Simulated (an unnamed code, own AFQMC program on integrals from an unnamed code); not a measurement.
**The germanium atom (triplet): AFQMC on the coupled-cluster ladder, aug-cc-pVDZ**

How near does AFQMC come to the top of the ladder for the germanium atom (triplet)?

Program: unnamed code, Gaussian basis, and an in-house AFQMC program on its integrals; all values are calculated. Level of theory: aug-cc-pVDZ, frozen cores. These are calculated values, not measurements.

The runs, in order: Full CI; PBE (unrestricted); r2SCAN (unrestricted); PBE0 (unrestricted); CCSD(T) on UHF; B3LYP (unrestricted); wB97M-V (unrestricted); B2PLYP (unrestricted); Full CI; Full CI (quintet); CCSDT(Q) on UHF; Phaseless AFQMC, CISD trial on UHF; Phaseless AFQMC, single-determinant trial on UHF; Free-projection AFQMC, CISD trial on UHF.

### Step 1. The atom

A free atom, in its lowest state of this spin that the program finds. No spin-orbit coupling is included. The filled d shell of Ge may be among the frozen orbitals whatever the setting's name suggests; the logs give the count.

1 atom, charge 0, spin multiplicity 3.

### Step 2. Full CI

in.yaml reads:

```yaml
crystal:
  periodic: [false, false, false]
  atoms:
    - {symbol: Ge, position_ang: [0.000000, 0.000000, 0.000000]}
basis:
  gaussian: {orbitals: aug-cc-pVDZ}
magnetization: {spin_polarized: false, initial_magnetization: 2}
correlation: {method: fci, electrons: outside_noble_gas}
```

Command:

```sh
> dft run in.yaml --threads 1 --pin off --events-out ev --progress --plain --max-ram 24576MiB --backend cuda --devices 0, --max-vram 18GiB
```

The program printed:

```text
Functional definition: HF
  name "HF"
  cite "Fock, Z. Phys. 61, 126 (1930) doi:10.1007/BF01340294"
  parent pbe
  exchange = exact_x
  correlation = 0
321 factors; integrals over basis functions are off by at most 4.4e-8 eV
mean field evaluation 1: about -56471.1047 eV, gradient 3.6e0 eV
mean field evaluation 2: about -56471.1047 eV, gradient 3.6e0 eV
mean field evaluation 4: about -56471.4774 eV, gradient 1.9e0 eV
mean field evaluation 8: about -56471.4957 eV, gradient 8.7e-2 eV
mean field evaluation 16: about -56471.4894 eV, gradient 1.7e0 eV
mean field evaluation 32: about -56471.4906 eV, gradient 3.1e-1 eV
mean field -56471.49571523 eV, -2075.2891897801 hartree, gradient 1.0e-6 eV, S^2 2.000000; 3 other end points of the search recorded, 0 dependent functions left out
mean field evaluation 64: about -56471.5928 eV, gradient 1.2e-3 eV
14 core orbitals not correlated: weight in the atoms' cores, before any rotation towards them, 1.000 or more for the frozen orbitals, at most 0.000 for the correlated occupied ones
reference -56471.49571523 eV, -2075.2891897801 hartree; 3, 1 occupied and 19, 21 virtual orbitals, 321 factors
state -56473.19426487 eV, -2075.3516103282 hartree
Total energy: -56473.19426487 eV, -2075.3516103282 hartree
```

Wall time 4.3 s (1 × NVIDIA H100 80GB HBM3 with 1 thread of AMD EPYC 7R13 (Zen 3), shared host).

From the report: 6,606 determinants, symmetry B2g.

### Step 3. PBE (unrestricted)

in.yaml reads:

```yaml
crystal:
  periodic: [false, false, false]
  atoms:
    - {symbol: Ge, position_ang: [0.000000, 0.000000, 0.000000]}
basis:
  gaussian: {orbitals: aug-cc-pVDZ}
magnetization: {spin_polarized: true, initial_magnetization: 2}
hamiltonian: {xc: {name: PBE}}
output: {orbitals: {seedname: orbitals}}
```

Command:

```sh
> dft run in.yaml --threads 1 --pin off --events-out ev --progress --plain --max-ram 8192MiB --backend cpu
```

The program printed:

```text
Functional definition: PBE
  name "PBE"
  cite "Perdew, Burke & Ernzerhof, Phys. Rev. Lett. 77, 3865 (1996) doi:10.1103/PhysRevLett.77.3865"
  parent pbe
  parameter kappa = 0.804
  parameter beta = 0.06672455060314922
  exchange = pbe_x(kappa = kappa, mu = beta*pi^2/3)
  correlation = pbe_c(beta = beta)
333 factors; their error is unknown
mean field evaluation 1: about -56506.3936 eV, gradient 3.1e0 eV
mean field evaluation 2: about -56506.4866 eV, gradient 8.2e-1 eV
mean field evaluation 4: about -56506.4961 eV, gradient 3.6e-2 eV
mean field evaluation 8: about -56506.4737 eV, gradient 3.8e-5 eV
mean field evaluation 16: about -56506.4005 eV, gradient 2.5e0 eV
mean field evaluation 32: about -56506.4737 eV, gradient 2.4e-5 eV
mean field -56506.47367676 eV, -2076.5746061573 hartree, gradient 3.8e-5 eV, S^2 2.001970; 3 other end points of the search recorded, 0 dependent functions left out
reference -56506.47372998 eV, -2076.5746081134 hartree; 17, 15 occupied and 19, 21 virtual orbitals, 333 factors
Total energy: -56506.47372998 eV, -2076.5746081134 hartree
```

It took 1.1 s on 1 thread of AMD EPYC 7R13 (Zen 3), shared host.

From the report: ⟨S²⟩ of the determinant 2.002 (pure triplet: 2.00).

### Step 4. r2SCAN (unrestricted)

in.yaml, as its differences from that of step 3:

```diff
@@ -7,3 +7,2 @@
 magnetization: {spin_polarized: true, initial_magnetization: 2}
-hamiltonian: {xc: {name: PBE}}
-output: {orbitals: {seedname: orbitals}}
+hamiltonian: {xc: {name: r2SCAN}}
```

The command is unchanged.

The program printed:

```text
Functional definition: r2SCAN
  name "r2SCAN"
  cite "Furness, Kaplan, Ning, Perdew & Sun, J. Phys. Chem. Lett. 11, 8208 (2020) doi:10.1021/acs.jpclett.0c02405"
  cite "Furness, Kaplan, Ning, Perdew & Sun, J. Phys. Chem. Lett. 11, 9248 (2020) doi:10.1021/acs.jpclett.0c03077"
  parent r2scan
  parameter k0 = 0.174
  parameter k1 = 0.065
  parameter a1 = 4.9479
  exchange = r2scan_x(k0 = k0, k1 = k1, a1 = a1)
  correlation = r2scan_c
333 factors; their error is unknown
mean field evaluation 1: about -56514.5519 eV, gradient 2.8e0 eV
mean field evaluation 2: about -56514.6480 eV, gradient 6.5e-1 eV
mean field evaluation 4: about -56514.6527 eV, gradient 5.2e-2 eV
mean field evaluation 8: about -56514.6319 eV, gradient 8.6e-4 eV
mean field evaluation 16: about -56514.6319 eV, gradient 1.2e-4 eV
mean field -56514.63194649 eV, -2076.8744170399 hartree, gradient 2.9e-5 eV, S^2 2.004951; 2 other end points of the search recorded, 0 dependent functions left out
reference -56514.63197371 eV, -2076.8744180404 hartree; 17, 15 occupied and 19, 21 virtual orbitals, 333 factors
Total energy: -56514.63197371 eV, -2076.8744180404 hartree
```

It took 1.9 s on 1 thread of AMD EPYC 7R13 (Zen 3), shared host.

From the report: ⟨S²⟩ of the determinant 2.005 (pure triplet: 2.00).

### Step 5. PBE0 (unrestricted)

in.yaml, as its differences from that of step 4:

```diff
@@ -7,2 +7,3 @@
 magnetization: {spin_polarized: true, initial_magnetization: 2}
-hamiltonian: {xc: {name: r2SCAN}}
+hamiltonian: {xc: {name: PBE0}}
+output: {orbitals: {seedname: orbitals}}
```

Same command.

The program printed:

```text
Functional definition: PBE0
  name "PBE0"
  cite "Adamo & Barone, J. Chem. Phys. 110, 6158 (1999) doi:10.1063/1.478522"
  cite "Perdew, Burke & Ernzerhof, Phys. Rev. Lett. 77, 3865 (1996) doi:10.1103/PhysRevLett.77.3865"
  parent pbe
  parameter a = 0.25
  parameter kappa = 0.804
  parameter beta = 0.06672455060314922
  exchange = (1 - a)*pbe_x(kappa = kappa, mu = beta*pi^2/3) + a*exact_x
  correlation = pbe_c(beta = beta)
243 factors; integrals over basis functions are off by at most 2.1e-4 eV
mean field evaluation 1: about -56507.8850 eV, gradient 2.2e0 eV
mean field evaluation 2: about -56507.9374 eV, gradient 4.9e-1 eV
mean field evaluation 4: about -56507.9397 eV, gradient 1.8e-2 eV
mean field evaluation 8: about -56507.9397 eV, gradient 1.0e-4 eV
mean field -56507.93970279 eV, -2076.6284816201 hartree, gradient 6.8e-6 eV, S^2 2.003240; 0 other end points of the search recorded, 0 dependent functions left out
reference -56507.93974421 eV, -2076.6284831426 hartree; 17, 15 occupied and 19, 21 virtual orbitals, 243 factors
Total energy: -56507.93974421 eV, -2076.6284831426 hartree
```

It took 0.61 s on 1 thread of AMD EPYC 7R13 (Zen 3), shared host.

From the report: ⟨S²⟩ of the determinant 2.003 (pure triplet: 2.00).

### Step 6. CCSD(T) on UHF

in.yaml, as its differences from that of step 5:

```diff
@@ -7,3 +7,2 @@
 magnetization: {spin_polarized: true, initial_magnetization: 2}
-hamiltonian: {xc: {name: PBE0}}
-output: {orbitals: {seedname: orbitals}}
+correlation: {method: ccsd_t, electrons: outside_noble_gas, hamiltonian_folder: ham}
```

Command:

```sh
> dft run in.yaml --threads 1 --pin off --events-out ev --progress --plain --max-ram 24576MiB --backend cuda --devices 0, --max-vram 18GiB
```

The program printed:

```text
Functional definition: HF
  name "HF"
  cite "Fock, Z. Phys. 61, 126 (1930) doi:10.1007/BF01340294"
  parent pbe
  exchange = exact_x
  correlation = 0
243 factors; integrals over basis functions are off by at most 2.1e-4 eV
mean field evaluation 1: about -56471.3741 eV, gradient 3.7e0 eV
mean field evaluation 2: about -56471.3745 eV, gradient 3.7e0 eV
mean field evaluation 4: about -56471.5926 eV, gradient 1.1e-1 eV
mean field evaluation 8: about -56471.5928 eV, gradient 1.1e-5 eV
mean field evaluation 16: about -56471.5928 eV, gradient 6.7e-3 eV
mean field evaluation 32: about -56471.5928 eV, gradient 2.2e-2 eV
mean field evaluation 64: about -56471.5933 eV, gradient 2.1e-2 eV
mean field -56471.59280419 eV, -2075.2927577337 hartree, gradient 2.4e-6 eV, S^2 2.010600; 4 other end points of the search recorded, 0 dependent functions left out
14 core orbitals not correlated: weight in the atoms' cores, before any rotation towards them, 1.000 or more for the frozen orbitals, at most 0.000 for the correlated occupied ones
reference -56471.59280419 eV, -2075.2927577337 hartree; 3, 1 occupied and 19, 21 virtual orbitals, 243 factors
second order -1.12620357 eV of doubles, -0.00000000 eV of singles
cycle   1  -1.43467003 eV  change   -3.1e-1 eV  update   5.2e-2
cycle   2  -1.56645012 eV  change   -1.3e-1 eV  update   2.0e-2
cycle   3  -1.57263487 eV  change   -6.2e-3 eV  update   4.8e-3
cycle   4  -1.57493891 eV  change   -2.3e-3 eV  update   8.6e-4
cycle   5  -1.57409177 eV  change    8.5e-4 eV  update   1.8e-4
cycle   6  -1.57444924 eV  change   -3.6e-4 eV  update   4.7e-5
cycle   7  -1.57436002 eV  change    8.9e-5 eV  update   1.1e-5
cycle   8  -1.57437744 eV  change   -1.7e-5 eV  update   2.2e-6
cycle   9  -1.57437507 eV  change    2.4e-6 eV  update   4.2e-7
perturbative correction -0.02571234 eV, -0.0009449110 hartree
Total energy: -56473.19289160 eV, -2075.3515598612 hartree
```

Wall time 4 s (1 × NVIDIA H100 80GB HBM3 with 1 thread of AMD EPYC 7R13 (Zen 3), shared host).

From the report: ⟨S²⟩ of the determinant 2.011 (pure triplet: 2.00); correlation -1.6001 eV; T1 0.009; largest double amplitude 0.07.

This run also writes the integrals to the folder ham.

### Step 7. B3LYP (unrestricted)

in.yaml, as its differences from that of step 6:

```diff
@@ -7,2 +7,2 @@
 magnetization: {spin_polarized: true, initial_magnetization: 2}
-correlation: {method: ccsd_t, electrons: outside_noble_gas, hamiltonian_folder: ham}
+hamiltonian: {xc: {name: B3LYP}}
```

Command:

```sh
> dft run in.yaml --threads 1 --pin off --events-out ev --progress --plain --max-ram 8192MiB --backend cpu
```

The program printed:

```text
Functional definition: B3LYP
  name "B3LYP"
  cite "Stephens, Devlin, Chabalowski & Frisch, J. Phys. Chem. 98, 11623 (1994) doi:10.1021/j100096a001"
  cite "Becke, Phys. Rev. A 38, 3098 (1988) doi:10.1103/PhysRevA.38.3098"
  cite "Lee, Yang & Parr, Phys. Rev. B 37, 785 (1988) doi:10.1103/PhysRevB.37.785"
  cite "Vosko, Wilk & Nusair, Can. J. Phys. 58, 1200 (1980) doi:10.1139/p80-159"
  parameter a0 = 0.2
  parameter ax = 0.72
  parameter ac = 0.81
  exchange = (1 - a0 - ax)*slater_x + ax*b88_x + a0*exact_x
  correlation = (1 - ac)*vwn_rpa_c + ac*lyp_c
243 factors; integrals over basis functions are off by at most 2.1e-4 eV
mean field evaluation 1: about -56516.3111 eV, gradient 2.3e0 eV
mean field evaluation 2: about -56516.3687 eV, gradient 5.8e-1 eV
mean field evaluation 4: about -56516.3717 eV, gradient 2.2e-2 eV
mean field evaluation 8: about -56516.3717 eV, gradient 6.8e-5 eV
mean field evaluation 16: about -56516.2940 eV, gradient 2.5e0 eV
mean field -56516.37173833 eV, -2076.9383532111 hartree, gradient 6.8e-5 eV, S^2 2.002165; 1 other end points of the search recorded, 0 dependent functions left out
reference -56516.37192150 eV, -2076.9383599423 hartree; 17, 15 occupied and 19, 21 virtual orbitals, 243 factors
Total energy: -56516.37192150 eV, -2076.9383599423 hartree
```

It took 0.85 s on 1 thread of AMD EPYC 7R13 (Zen 3), shared host.

From the report: ⟨S²⟩ of the determinant 2.002 (pure triplet: 2.00).

### Step 8. wB97M-V (unrestricted)

in.yaml, as its differences from that of step 7:

```diff
@@ -7,2 +7,3 @@
 magnetization: {spin_polarized: true, initial_magnetization: 2}
-hamiltonian: {xc: {name: B3LYP}}
+hamiltonian: {xc: {name: wB97M-V}}
+output: {orbitals: {seedname: orbitals}}
```

Same command.

The program printed:

```text
Functional definition: wB97M-V
  name "wB97M-V"
  cite "Mardirossian & Head-Gordon, J. Chem. Phys. 144, 214110 (2016) doi:10.1063/1.4952647"
  cite "Becke, J. Chem. Phys. 107, 8554 (1997) doi:10.1063/1.475007"
  cite "Vydrov & Van Voorhis, J. Chem. Phys. 133, 244103 (2010) doi:10.1063/1.3521275"
  # Of w^i u^j: cxij and so on, Table III.
  parameter omega = 0.3/bohr
  parameter cx = 0.15
  parameter cx01 = 1.007
  parameter cx10 = 0.259
  parameter css00 = 0.443
  parameter css04 = -1.437
  parameter css10 = -4.535
  parameter css20 = -3.390
  parameter css43 = 4.278
  parameter cos00 = 1.000
  parameter cos10 = 1.358
  parameter cos20 = 2.924
  parameter cos21 = -8.812
  parameter cos60 = -1.390
  parameter cos61 = 9.142
  parameter b = 6.0
  parameter c = 0.01
  gx(w, u) = 1 - cx + cx01*u + cx10*w
  gss(w, u) = css00 + css04*u^4 + css10*w + css20*w^2 + css43*w^4*u^3
  gos(w, u) = cos00 + cos10*w + (cos20 + cos21*u)*w^2 + (cos60 + cos61*u)*w^6
  exchange = spin_sum(e_x_unif_sr(omega)*gx(b97_w, b97_u_x)) + cx*exact_x_sr(omega) + exact_x_lr(omega)
  correlation = spin_sum(e_c_pw_mod_same_spin*gss(b97_w, b97_u_same))
      + integral(e_c_pw_mod_opposite_spin*gos(b97_w_opposite, b97_u_opposite)) + vv10(b, c)
243 factors; integrals over basis functions are off by at most 2.1e-4 eV
77 factors; integrals over basis functions are off by at most 2.0e-4 eV
mean field evaluation 1: about -56512.0256 eV, gradient 2.1e0 eV
mean field evaluation 2: about -56512.0817 eV, gradient 5.8e-1 eV
mean field evaluation 4: about -56512.0870 eV, gradient 1.2e-1 eV
mean field evaluation 8: about -56512.0871 eV, gradient 4.7e-4 eV
mean field -56512.08709839 eV, -2076.7808955974 hartree, gradient 6.1e-5 eV, S^2 2.002715; 0 other end points of the search recorded, 0 dependent functions left out
reference -56512.08714641 eV, -2076.7808973621 hartree; 17, 15 occupied and 19, 21 virtual orbitals, 243 factors
Total energy: -56512.08714641 eV, -2076.7808973621 hartree
```

It took 2 s on 1 thread of AMD EPYC 7R13 (Zen 3), shared host.

From the report: ⟨S²⟩ of the determinant 2.003 (pure triplet: 2.00).

### Step 9. B2PLYP (unrestricted)

in.yaml, as its differences from that of step 8:

```diff
@@ -7,3 +7,3 @@
 magnetization: {spin_polarized: true, initial_magnetization: 2}
-hamiltonian: {xc: {name: wB97M-V}}
-output: {orbitals: {seedname: orbitals}}
+hamiltonian: {xc: {name: B2PLYP}}
+correlation: {electrons: outside_noble_gas}
```

The command is unchanged.

The program printed:

```text
Functional definition: B2PLYP
  name "B2PLYP"
  cite "Grimme, J. Chem. Phys. 124, 034108 (2006) doi:10.1063/1.2148954"
  cite "Becke, Phys. Rev. A 38, 3098 (1988) doi:10.1103/PhysRevA.38.3098"
  cite "Lee, Yang & Parr, Phys. Rev. B 37, 785 (1988) doi:10.1103/PhysRevB.37.785"
  parameter a = 0.53
  parameter c = 0.27
  exchange = (1 - a)*b88_x + a*exact_x
  correlation = (1 - c)*lyp_c + c*(mp2_os + mp2_ss)
243 factors; integrals over basis functions are off by at most 2.1e-4 eV
mean field evaluation 1: about -56503.3958 eV, gradient 2.3e0 eV
mean field evaluation 2: about -56503.3962 eV, gradient 2.3e0 eV
mean field evaluation 4: about -56503.4667 eV, gradient 1.5e-1 eV
mean field evaluation 8: about -56503.4668 eV, gradient 7.2e-5 eV
mean field -56503.46683584 eV, -2076.4641067918 hartree, gradient 1.0e-6 eV, S^2 2.004540; 0 other end points of the search recorded, 0 dependent functions left out
14 core orbitals not correlated: weight in the atoms' cores, before any rotation towards them, 1.000 or more for the frozen orbitals, at most 0.000 for the correlated occupied ones
reference -56503.46695043 eV, -2076.4641110027 hartree; 3, 1 occupied and 19, 21 virtual orbitals, 243 factors
second order -1.44093610 eV of doubles, -0.00000000 eV of singles
Total energy: -56503.85600318 eV, -2076.4784084275 hartree
```

It took 0.58 s on 1 thread of AMD EPYC 7R13 (Zen 3), shared host.

From the report: ⟨S²⟩ of the determinant 2.005 (pure triplet: 2.00).

### Step 10. Full CI

in.yaml reads:

```yaml
hamiltonian:
  integrals:
    folder: ../ham
correlation: {method: fci}
```

Command:

```sh
> dft run in.yaml --threads 1 --pin off --events-out ev --progress --plain --max-ram 24576MiB --backend cuda --devices 0, --max-vram 18GiB
```

The program printed:

```text
Functional definition: HF
  name "HF"
  cite "Fock, Z. Phys. 61, 126 (1930) doi:10.1007/BF01340294"
  parent pbe
  exchange = exact_x
  correlation = 0
reference -56471.59280419 eV, -2075.2927577337 hartree; 3, 1 occupied and 19, 21 virtual orbitals, 243 factors
state -56473.20322396 eV, -2075.3519395687 hartree
Total energy: -56473.20322396 eV, -2075.3519395687 hartree
```

Wall time 4.1 s (1 × NVIDIA H100 80GB HBM3 with 1 thread of AMD EPYC 7R13 (Zen 3), shared host).

From the report: 4,224 determinants.

### Step 11. Full CI (quintet)

in.yaml reads:

```yaml
crystal:
  periodic: [false, false, false]
  atoms:
    - {symbol: Ge, position_ang: [0.000000, 0.000000, 0.000000]}
basis:
  gaussian: {orbitals: aug-cc-pVDZ}
magnetization: {spin_polarized: false, initial_magnetization: 4}
correlation: {method: fci, electrons: outside_noble_gas}
```

Same command.

The program printed:

```text
Functional definition: HF
  name "HF"
  cite "Fock, Z. Phys. 61, 126 (1930) doi:10.1007/BF01340294"
  parent pbe
  exchange = exact_x
  correlation = 0
321 factors; integrals over basis functions are off by at most 4.4e-8 eV
mean field evaluation 1: about -56466.7246 eV, gradient 9.4e0 eV
mean field evaluation 2: about -56466.7247 eV, gradient 9.4e0 eV
mean field evaluation 4: about -56468.3133 eV, gradient 4.5e-1 eV
mean field evaluation 8: about -56468.3186 eV, gradient 1.0e-1 eV
mean field -56468.31893482 eV, -2075.1724452534 hartree, gradient 7.5e-6 eV, S^2 6.000000; 0 other end points of the search recorded, 0 dependent functions left out
mean field evaluation 16: about -56468.3499 eV, gradient 1.0e0 eV
14 core orbitals not correlated: weight in the atoms' cores, before any rotation towards them, 1.000 or more for the frozen orbitals, at most 0.000 for the correlated occupied ones
reference -56468.31893482 eV, -2075.1724452534 hartree; 4, 0 occupied and 18, 22 virtual orbitals, 321 factors
state -56468.88573923 eV, -2075.1932749312 hartree
Total energy: -56468.88573923 eV, -2075.1932749312 hartree
```

Wall time 2.1 s (1 × NVIDIA H100 80GB HBM3 with 1 thread of AMD EPYC 7R13 (Zen 3), shared host).

From the report: 969 determinants, symmetry Au.

### Step 12. CCSDT(Q) on UHF

in.yaml reads:

```yaml
crystal:
  periodic: [false, false, false]
  atoms:
    - {symbol: Ge, position_ang: [0.000000, 0.000000, 0.000000]}
basis:
  gaussian: {orbitals: aug-cc-pVDZ}
magnetization: {spin_polarized: true, initial_magnetization: 2}
correlation: {method: ccsdt_q, electrons: outside_noble_gas}
```

Same command.

The program printed:

```text
Functional definition: HF
  name "HF"
  cite "Fock, Z. Phys. 61, 126 (1930) doi:10.1007/BF01340294"
  parent pbe
  exchange = exact_x
  correlation = 0
321 factors; integrals over basis functions are off by at most 4.4e-8 eV
mean field evaluation 1: about -56471.3697 eV, gradient 3.7e0 eV
mean field evaluation 2: about -56471.3732 eV, gradient 3.7e0 eV
mean field evaluation 4: about -56471.5928 eV, gradient 1.1e-1 eV
mean field evaluation 8: about -56471.5928 eV, gradient 1.9e-6 eV
mean field evaluation 16: about -56471.5928 eV, gradient 1.2e-2 eV
mean field evaluation 32: about -56471.5928 eV, gradient 2.7e-6 eV
mean field evaluation 64: about -56471.5927 eV, gradient 6.1e-2 eV
mean field -56471.59280381 eV, -2075.2927577196 hartree, gradient 2.3e-6 eV, S^2 2.010600; 4 other end points of the search recorded, 0 dependent functions left out
14 core orbitals not correlated: weight in the atoms' cores, before any rotation towards them, 1.000 or more for the frozen orbitals, at most 0.000 for the correlated occupied ones
reference -56471.59280381 eV, -2075.2927577196 hartree; 3, 1 occupied and 19, 21 virtual orbitals, 321 factors
second order -1.12620641 eV of doubles, -0.00000000 eV of singles
cycle   1  -1.43467268 eV  change   -3.1e-1 eV  update   5.4e-2
cycle   2  -1.59662588 eV  change   -1.6e-1 eV  update   2.2e-2
cycle   3  -1.60936513 eV  change   -1.3e-2 eV  update   4.9e-3
cycle   4  -1.60996845 eV  change   -6.0e-4 eV  update   1.0e-3
cycle   5  -1.60911120 eV  change    8.6e-4 eV  update   3.3e-4
cycle   6  -1.60916403 eV  change   -5.3e-5 eV  update   9.5e-5
cycle   7  -1.60925349 eV  change   -8.9e-5 eV  update   2.7e-5
cycle   8  -1.60923701 eV  change    1.6e-5 eV  update   7.2e-6
cycle   9  -1.60923536 eV  change    1.6e-6 eV  update   3.0e-6
cycle  10  -1.60923621 eV  change   -8.5e-7 eV  update   1.0e-6
cycle  11  -1.60923648 eV  change   -2.7e-7 eV  update   3.5e-7
perturbative correction -0.00083104 eV, -0.0000305402 hartree
Total energy: -56473.20287133 eV, -2075.3519266096 hartree
```

It took 2.9 s on 1 × NVIDIA H100 80GB HBM3 with 1 thread of AMD EPYC 7R13 (Zen 3), shared host.

From the report: ⟨S²⟩ of the determinant 2.011 (pure triplet: 2.00); correlation -1.6101 eV; T1 0.008; largest double amplitude 0.08.

[end of part 1 of 2]
